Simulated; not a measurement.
# CH₆NPSi: a few dozen steps of dynamics

What does CH₆NPSi do in its first 60 fs with a Langevin thermostat, with the temperature set to 700 K?

Computed with an electronic-structure code, Gaussian basis. Level: r2SCAN/6-31G*.

### Step 1. The geometry

The structure was relaxed beforehand with PBE0-D4/def2-TZVP.

SMILES `C=NP[SiH3]`, 10 atoms, charge 0, spin multiplicity 1.

Atoms are counted from 1 here; the program's logs count them from 0.

Bond lengths: C1–N2 1.261 Å, C1–H5 1.099 Å, C1–H6 1.092 Å, N2–P3 1.717 Å, P3–Si4 2.265 Å, P3–H7 1.417 Å, Si4–H8 1.487 Å, Si4–H9 1.488 Å, Si4–H10 1.487 Å. Angles: N2–C1–H5 124.8°, N2–C1–H6 118.9°, H5–C1–H6 116.3°, C1–N2–P3 123.9°, N2–P3–Si4 104.4°, N2–P3–H7 97.2°, Si4–P3–H7 94.3°, P3–Si4–H8 109.9°, P3–Si4–H9 112.0°, P3–Si4–H10 107.3°, H8–Si4–H9 108.5°, H8–Si4–H10 108.9°, H9–Si4–H10 110.2°.

Geometry (Å):

```csv
atom,x (Å),y (Å),z (Å)
C1,-0.60781,1.77634,0.45108
N2,0.43156,1.57356,-0.23378
P3,1.44615,0.19972,-0.05296
Si4,0.02158,-1.56103,-0.06969
H5,-1.03435,1.06295,1.16954
H6,-1.13870,2.72358,0.33733
H7,1.80223,0.06236,-1.41797
H8,-0.60201,-1.72048,1.27055
H9,-1.05956,-1.39295,-1.07754
H10,0.82410,-2.77505,-0.37385
```

### Step 2. The run

File in.yaml:

```yaml
crystal:
  periodic: [false, false, false]
  atoms:
    - {symbol: C, position_ang: [-0.607815, 1.776341, 0.451081]}
    - {symbol: N, position_ang: [0.431556, 1.573562, -0.233779]}
    - {symbol: P, position_ang: [1.446145, 0.199723, -0.052960]}
    - {symbol: Si, position_ang: [0.021583, -1.561031, -0.069694]}
    - {symbol: H, position_ang: [-1.034345, 1.062945, 1.169540]}
    - {symbol: H, position_ang: [-1.138697, 2.723585, 0.337326]}
    - {symbol: H, position_ang: [1.802233, 0.062359, -1.417972]}
    - {symbol: H, position_ang: [-0.602007, -1.720484, 1.270549]}
    - {symbol: H, position_ang: [-1.059556, -1.392950, -1.077542]}
    - {symbol: H, position_ang: [0.824103, -2.775050, -0.373848]}
basis:
  gaussian: {orbitals: "6-31G*"}
magnetization: {spin_polarized: true, initial_magnetization: 0}
hamiltonian: {xc: {name: r2SCAN}}
md: {timestep: 2 fs, n_steps: 30, ensemble: nvt_langevin, temperature: 700, initial_velocities: maxwell_boltzmann, friction: 0.01, seed: 981}
```

Run with:

```
dft run in.yaml --threads 2 --pin off --events-out ev --progress --plain --max-ram 4352MiB
```

What it wrote (excerpt; [...] marks lines left out):

```text
Functional definition: r2SCAN
  name "r2SCAN"
  cite "Furness, Kaplan, Ning, Perdew & Sun, J. Phys. Chem. Lett. 11, 8208 (2020) doi:10.1021/acs.jpclett.0c02405"
  cite "Furness, Kaplan, Ning, Perdew & Sun, J. Phys. Chem. Lett. 11, 9248 (2020) doi:10.1021/acs.jpclett.0c03077"
  parent r2scan
[...]
1027 factors; their error is unknown
[...]
mean field -19785.99996405 eV, -727.1220872464 hartree, gradient 8.0e-5 eV, S^2 0.000000; 0 other end points of the search recorded, 0 dependent functions left out
[...]
reference -19785.99997507 eV, -727.1220876512 hartree; 24, 24 occupied and 56, 56 virtual orbitals, 1027 factors
md step     0: t =     0.00 fs  T =   630.0 K  F+E_penalty+E_count = -19785.99996405 eV  E_kin = 0.814338 eV  (34 SCF iters)
[...]
md step     7: t =    14.00 fs  T =   435.1 K  F+E_penalty+E_count = -19785.75236611 eV  E_kin = 0.562365 eV  (35 SCF iters)
[...]
md step    14: t =    28.00 fs  T =   412.7 K  F+E_penalty+E_count = -19785.56541797 eV  E_kin = 0.533399 eV  (36 SCF iters)
[...]
md step    21: t =    42.00 fs  T =   395.3 K  F+E_penalty+E_count = -19785.43268668 eV  E_kin = 0.510916 eV  (36 SCF iters)
[...]
md step    28: t =    56.00 fs  T =   390.3 K  F+E_penalty+E_count = -19785.26636883 eV  E_kin = 0.504545 eV  (36 SCF iters)
[...]
md step    29: t =    58.00 fs  T =   402.6 K  F+E_penalty+E_count = -19785.27834992 eV  E_kin = 0.520374 eV  (36 SCF iters)
[...]
md step    30: t =    60.00 fs  T =   420.2 K  F+E_penalty+E_count = -19785.21750666 eV  E_kin = 0.543207 eV  (35 SCF iters)
Total energy: -19785.21751810 eV, -727.0933328880 hartree
Atom 0 at    -0.561617     2.074742     0.368173 Å, force    -0.582001    -0.186567     0.151908 eV/Å
Atom 1 at     0.366627     1.548015    -0.360214 Å, force    -0.744146     1.441172     0.782246 eV/Å
Atom 2 at     1.398713     0.259186     0.010308 Å, force     0.191336    -1.539639    -0.768299 eV/Å
Atom 3 at     0.013771    -1.674629    -0.128314 Å, force     2.288128     0.303532     0.707520 eV/Å
Atom 4 at    -1.170158     1.589347     1.268777 Å, force     1.362089     0.651564    -1.514538 eV/Å
Atom 5 at    -0.889085     3.139871     0.117457 Å, force     0.232453    -1.354176     0.165801 eV/Å
Atom 6 at     2.193080     0.081546    -1.242378 Å, force    -0.927759     0.365806     0.770687 eV/Å
Atom 7 at    -1.263516    -1.133099     0.212517 Å, force    -1.379736     0.204557    -0.268659 eV/Å
Atom 8 at     0.281505    -2.765634    -1.113019 Å, force    -0.431189     0.395985    -0.411505 eV/Å
Atom 9 at     0.445789    -2.341902     1.111045 Å, force    -0.009175    -0.282234     0.384838 eV/Å
Dipole moment:    -0.276382    -0.100670    -0.011467 e Å
```

Wall time 3.7 min (2 threads of AMD EPYC, shared host); peak memory 0.47 GiB.

### Step 3. The trajectory

One row in 2; energies are counted from the first frame:

```csv
time (fs),T (K),potential (meV),Si4–H8 (Å)
0.0,630,0.0,1.487
4.0,434,297.2,1.392
8.0,309,477.3,1.571
12.0,331,447.5,1.601
16.0,481,241.6,1.411
20.0,534,101.8,1.458
24.0,278,529.9,1.639
28.0,413,434.5,1.547
32.0,403,611.1,1.363
36.0,531,362.5,1.532
40.0,392,586.2,1.646
44.0,392,598.8,1.503
48.0,521,558.4,1.386
52.0,619,478.3,1.559
56.0,390,733.6,1.589
60.0,420,782.5,1.429
```

Positions (Å) and forces (eV/Å) at 60.0 fs:

```xyz
10

C    -0.562    2.075    0.368   -0.582   -0.187    0.152
N     0.367    1.548   -0.360   -0.744    1.441    0.782
P     1.399    0.259    0.010    0.191   -1.540   -0.768
Si    0.014   -1.675   -0.128    2.288    0.304    0.708
H    -1.170    1.589    1.269    1.362    0.652   -1.515
H    -0.889    3.140    0.117    0.232   -1.354    0.166
H     2.193    0.082   -1.242   -0.928    0.366    0.771
H    -1.264   -1.133    0.213   -1.380    0.205   -0.269
H     0.282   -2.766   -1.113   -0.431    0.396   -0.412
H     0.446   -2.342    1.111   -0.009   -0.282    0.385
```

### Step 4. Summary of results

```
                         quantity                          value
                           length             30 steps of 2.0 fs
temperature, first and last frame                     630, 420 K
         temperature, second half  mean 462 K, from 331 to 619 K
           swing of the potential                        782 meV
                  range of Si4–H8               1.363 to 1.646 Å
```

In words: From 630 K at the start the temperature swings between 246 and 630 K: with 10 atoms there is no steady value. Si4–H8 swings most, by 0.28 Å; no bond breaks. A run of 60 fs gives no averages.
